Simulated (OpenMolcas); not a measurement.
# Pd⁴⁺ among point charges: CASSCF and CASPT2 levels and susceptibility

How does a field of 4 point charges split the states of Pd⁴⁺, and what χT follows?

The numbers are computed with OpenMolcas 26.06 (state-averaged CASSCF and CASPT2, spin-orbit coupling by RASSI with atomic mean-field integrals), except any that are marked as measured or tabulated.

## 1. The atom as given

```
Species                           : Pd⁴⁺ (palladium, Z = 46, 42 electrons)
Basis                             : ANO-RCC-VDZP [6s5p3d1f], 43 functions
Scalar Hamiltonian                : DKH2, point nucleus
Inactive shells                   : 1s 2s 2p 3s 3p 3d 4s 4p
Active space                      : 6 electrons in 5 orbitals (4d)
Some configurations of this space : 4d⁶
Orbitals                          : optimised for each spin and parity, averaged over all roots
```

Outer shells as boxes (Hund's rule):

4d6
```
4d [↑↓][↑ ][↑ ][↑ ][↑ ]
```

The ion sits among 4 point charges of -1 e arranged as a tetrahedron (Td), 2.12 Å from the ion.

Each step is its own input file, run in one work folder so that later steps find the files of earlier ones. Labels, J, g values, rates, χT and fits are worked out afterwards by a script from the matrices that RASSI stores.

## 2. Basis and integrals

Contents of a.inp:

```
&GATEWAY
Coord
1

Pd 0.0 0.0 0.0
Basis=ANO-RCC-VDZP
Group=NoSym
NoMove
AngMom=0.0 0.0 0.0
AMFI
XField
4 Angstrom 0
1.223983 1.223983 1.223983 -1.000000
1.223983 -1.223983 -1.223983 -1.000000
-1.223983 1.223983 -1.223983 -1.000000
-1.223983 -1.223983 1.223983 -1.000000
&SEWARD
```

Run with:

```console
OMP_NUM_THREADS=1 MOLCAS_MEM=1689 MOLCAS_PROJECT=a pymolcas a.inp > a.log
```

Output:

```text
Basis set label: PD.ANO-RCC...6S5P3D1F.

      Electronic valence basis set:
      ------------------
      Associated Effective Charge  46.000000 au
      Associated Actual Charge     46.000000 au
      Nuclear Model: Point charge

      Shell  nPrim  nBasis  Cartesian Spherical Contaminant
         s      21       6        X
         p      18       5        X
         d      13       3                 X
         f       6       1                 X
                  Relativistic Douglas-Kroll-Hess integrals:
                    - DKH order of Hamiltonian: 2
                    - DKH order of Properties : 0
                  Atomic mean-field integrals
```

## 3. Reference wave functions, quintets, 5 roots

Contents of a.inp:

```
&RASSCF
FileOrb=start.orb
Symmetry=1
Spin=5
nActEl=6 0 0
Inactive=18
Ras2=5
CIRoot=5 5 1
SDav=5
CIMx=300
Iter=120 100
PrWF=0.3
OrbListing=Nothing
MaxOrb=0
>>> COPY $Project.JobIph JOB001
```

start.orb holds the contracted functions of the basis, ordered by shell, or the orbitals of the step before.

Output, shortened:

```text
[...]
      Number of active orbitals                  5
[...]
      Spin quantum number                      2.0
[...]
      Active orbitals                            5
[...]
      Number of CSFs                             5
      Number of root(s) required                 5
[...]
      Convergence after  7 iterations
[...]
      Natural orbitals and occupation numbers for root  1
      sym 1:   1.000000   1.000000   2.000000   1.000000   1.000000
      Natural orbitals and occupation numbers for root  2
      sym 1:   1.000000   1.000000   1.000000   1.000000   2.000000
      Natural orbitals and occupation numbers for root  3
      sym 1:   1.000000   2.000000   1.000000   1.000000   1.000000
::    RASSCF root number  1 Total energy:  -5042.16202826
::    RASSCF root number  2 Total energy:  -5042.16202826
::    RASSCF root number  3 Total energy:  -5042.15739328
::    RASSCF root number  4 Total energy:  -5042.15739328
::    RASSCF root number  5 Total energy:  -5042.15739328
```

## 4. Reference wave functions, triplets, 45 roots

Contents of a.inp:

```
&RASSCF
FileOrb=start.orb
Symmetry=1
Spin=3
nActEl=6 0 0
Inactive=18
Ras2=5
CIRoot=45 45 1
SDav=45
CIMx=300
Iter=120 100
PrWF=0.3
OrbListing=Nothing
MaxOrb=0
>>> COPY $Project.JobIph JOB002
```

Output, shortened:

```text
[...]
      Number of active orbitals                  5
[...]
      Spin quantum number                      1.0
[...]
      Active orbitals                            5
[...]
      Number of CSFs                            45
      Number of root(s) required                45
[...]
      Convergence after  7 iterations
[...]
      Natural orbitals and occupation numbers for root  1
      sym 1:   1.597177   1.014254   1.648271   0.724092   1.016206
      Natural orbitals and occupation numbers for root  2
      sym 1:   1.600805   0.724345   1.644658   1.014648   1.015544
      Natural orbitals and occupation numbers for root  3
      sym 1:   1.655933   1.016195   1.589482   1.014977   0.723414
::    RASSCF root number  1 Total energy:  -5042.06629299
::    RASSCF root number  2 Total energy:  -5042.06629299
::    RASSCF root number  3 Total energy:  -5042.06629299
[...]
::    RASSCF root number 27 Total energy:  -5042.03991392
::    RASSCF root number 28 Total energy:  -5042.03698842
::    RASSCF root number 29 Total energy:  -5042.03698842
::    RASSCF root number 30 Total energy:  -5042.03698842
```

## 5. CASSCF: singlets, 50 roots

Contents of a.inp:

```
&RASSCF
FileOrb=start.orb
Symmetry=1
Spin=1
nActEl=6 0 0
Inactive=18
Ras2=5
CIRoot=50 50 1
SDav=50
CIMx=300
Iter=120 100
PrWF=0.3
OrbListing=Nothing
MaxOrb=0
>>> COPY $Project.JobIph JOB003
```

Output, shortened:

```text
[...]
      Number of active orbitals                  5
[...]
      Spin quantum number                      0.0
[...]
      Active orbitals                            5
[...]
      Number of CSFs                            50
      Number of root(s) required                50
[...]
      Convergence after  7 iterations
[...]
      Natural orbitals and occupation numbers for root  1
      sym 1:   1.723635   1.541790   0.969513   1.057748   0.707314
      Natural orbitals and occupation numbers for root  2
      sym 1:   1.723635   1.541790   0.853537   0.765302   1.115737
      Natural orbitals and occupation numbers for root  3
      sym 1:   1.499475   1.798539   1.103317   0.900936   0.697733
::    RASSCF root number  1 Total energy:  -5042.01874477
::    RASSCF root number  2 Total energy:  -5042.01874477
::    RASSCF root number  3 Total energy:  -5042.01837613
[...]
::    RASSCF root number 27 Total energy:  -5041.96970699
::    RASSCF root number 28 Total energy:  -5041.96970699
::    RASSCF root number 29 Total energy:  -5041.94478884
::    RASSCF root number 30 Total energy:  -5041.94478884
```

## 6. State interaction with spin-orbit coupling

Contents of a.inp:

```
&RASSI
NrOfJobIphs=3 5 45 50
1 2 3 4 5
1 2 3 4 5 6 7 8 9 10 11 12 13 14 15 16 17 18 19 20 21 22 23 24 25 26 27
28 29 30 31 32 33 34 35 36 37 38 39 40 41 42 43 44 45
1 2 3 4 5 6 7 8 9 10 11 12 13 14 15 16 17 18 19 20 21 22 23 24 25 26 27
28 29 30 31 32 33 34 35 36 37 38 39 40 41 42 43 44 45 46 47 48 49 50
IphNames
JOB001
JOB002
JOB003
EJob
SpinOrbit
DIPRint=1.0
SOCoupling=1000.0
Subsets=2
Property=9
'ANGMOM' 1 'ANGMOM' 2 'ANGMOM' 3 'MLTPL  1' 1 'MLTPL  1' 2 'MLTPL  1' 3
'AMFI' 1 'AMFI' 2 'AMFI' 3
SOProperty=3
'ANGMOM' 1 'ANGMOM' 2 'ANGMOM' 3
```

Output, shortened:

```text
SPIN-FREE ENERGIES:
  (Shifted by EMIN (a.u.) =      -5042.1620282582)
 SF State       Relative EMIN(au)   Rel lowest level(eV)    D:o, cm**(-1)      L_eff
     1             0.0000000000        0.0000000000              0.0000         2.0
     2             0.0000000000        0.0000000000              0.0000         2.0
     3             0.0046349814        0.1261242690           1017.2608         2.0
     4             0.0046349814        0.1261242690           1017.2608         2.0
     5             0.0046349814        0.1261242690           1017.2608         2.0
     6             0.0957352655        2.6050892861          21011.4621         4.9
     7             0.0957352655        2.6050892861          21011.4621         4.9
     8             0.0957352655        2.6050892861          21011.4621         4.9
     9             0.0969279083        2.6375427507          21273.2169         5.0
    10             0.0969279083        2.6375427507          21273.2169         5.0
[...]
Eigenvalues of complex Hamiltonian:
   -----------------------------------
  (Shifted by EMIN (a.u.) =      -5042.1620282582)
 SO State       Relative EMIN(au)   Rel lowest level(eV)    D:o, cm**(-1)     J-value
     1            -0.0096180870        0.0000000000              0.0000         3.2
     2            -0.0092594188        0.0097598569             78.7186         1.6
     3            -0.0092594188        0.0097598569             78.7186         3.7
     4            -0.0092594188        0.0097598569             78.7186         3.7
     5            -0.0089694433        0.0176504936            142.3608         3.2
     6            -0.0089694433        0.0176504936            142.3608         3.1
     7            -0.0080607012        0.0423786241            341.8067         3.1
     8            -0.0080607012        0.0423786241            341.8067         3.0
     9            -0.0080607012        0.0423786241            341.8067         3.3
    10            -0.0013584275        0.2247567829           1812.7857         2.4
    11             0.0008294083        0.2842908295           2292.9602         2.4
[...]
```

These steps took 21 s in all on 1 thread of Arm Neoverse V2, shared host.

Spin-free states, with their symmetry labels:

| state | degeneracy | E (cm-1) | free-ion L (%) |
| --- | --- | --- | --- |
| 5E | 2 | 0 | D (100) |
| 5T2 | 3 | 1017 | D (100) |
| 3T1 | 3 | 21011 | H (96) |
| 3E | 2 | 21273 | H (100) |
| 3T2 | 3 | 21868 | H (98) |
| 3T1 | 3 | 22079 | H (95) |
| 3T1 | 3 | 24048 | P (72) |
| 3A2 | 1 | 24470 | F (100) |
| 3T2 | 3 | 24797 | F (96) |
| 3T1 | 3 | 25457 | F (76) |
| 3A1 | 1 | 26327 | G (100) |
| 3T1 | 3 | 26735 | G (95) |
| 3E | 2 | 26801 | G (99) |
| 3T2 | 3 | 27443 | G (98) |
| 1E | 2 | 31447 | I (97) |
| 1T2 | 3 | 31528 | I (96) |
| 1A2 | 1 | 31813 | I (100) |
| 1T2 | 3 | 32467 | I (92) |
| 1T1 | 3 | 32505 | I (89) |
| 1A1 | 1 | 32517 | I (85) |
| 1T2 | 3 | 33519 | G (89) |
| 3E | 2 | 33908 | D (100) |
| 1E | 2 | 34317 | G (98) |
| 3T2 | 3 | 34355 | D (100) |

With spin-orbit coupling:

| E (cm-1) | Degeneracy | Label | 2S+1 |
| --- | --- | --- | --- |
| 0.0 | 1 | A1 | 5 |
| 78.7 | 3 | T1 | 5 |
| 142.4 | 2 | E | 5 |
| 341.8 | 3 | T2 | 5 |
| 1813 | 1 | A2 | 5 |
| 2293 | 3 | T2 | 5 |
| 2722 | 3 | T1 | 5 |
| 3510 | 2 | E | 5 |
| 3833 | 3 | T2 | 5 |
| 4487 | 3 | T1 | 5 |
| 4853 | 1 | A1 | 5 |
| 21594 | 3 | T2 | 3 |
| 21707 | 1 | A1 | 3 |
| 21815 | 3 | T1 | 3 |
| 22109 | 2 | E | 3 |
| 22113 | 3 | T2 | 3 |
| 22523 | 2 | E | 3 |
| 22524 | 3 | T1 | 3 |
| 22552 | 3 | T2 | 3 |
| 22555 | 1 | A2 | 3 |
| 22602 | 2 | E | 3 |
| 22765 | 3 | T1 | 3 |
| 22903 | 3 | T2 | 3 |
| 23099 | 1 | A1 | 3 |

The table of states holds 24 of 43 computed; the rest, higher up, is left out.

Powder χT (cm³ K/mol): 0.20 at 2 K, 0.50 at 5 K, 0.99 at 10 K, 1.97 at 20 K, 3.96 at 50 K, 4.87 at 100 K, 5.15 at 150 K, 5.28 at 200 K, 5.35 at 250 K, 5.40 at 300 K.

Orbitals of the lowest block (energies include the constant potential of the surroundings):

| shell | space | energy (hartree) | mean occupation | ⟨r²⟩ (bohr²) |
| --- | --- | --- | --- | --- |
| 1s | inactive | -900.1955 | 2.000 | 0.00133 |
| 2s | inactive | -135.5323 | 2.000 | 0.0224 |
| 2p | inactive | -121.4648 | 6.000 | 0.0177 |
| 3s | inactive | -26.7254 | 2.000 | 0.163 |
| 3p | inactive | -21.9691 | 6.000 | 0.165 |
| 3d | inactive | -14.3908 | 10.000 | 0.151 |
| 4s | inactive | -4.9749 | 2.000 | 1.02 |
| 4p | inactive | -3.4887 | 6.000 | 1.18 |
| 4d | RAS2 |  | 6.000 | 1.83 |

(Part 1 of 2 ends here.)
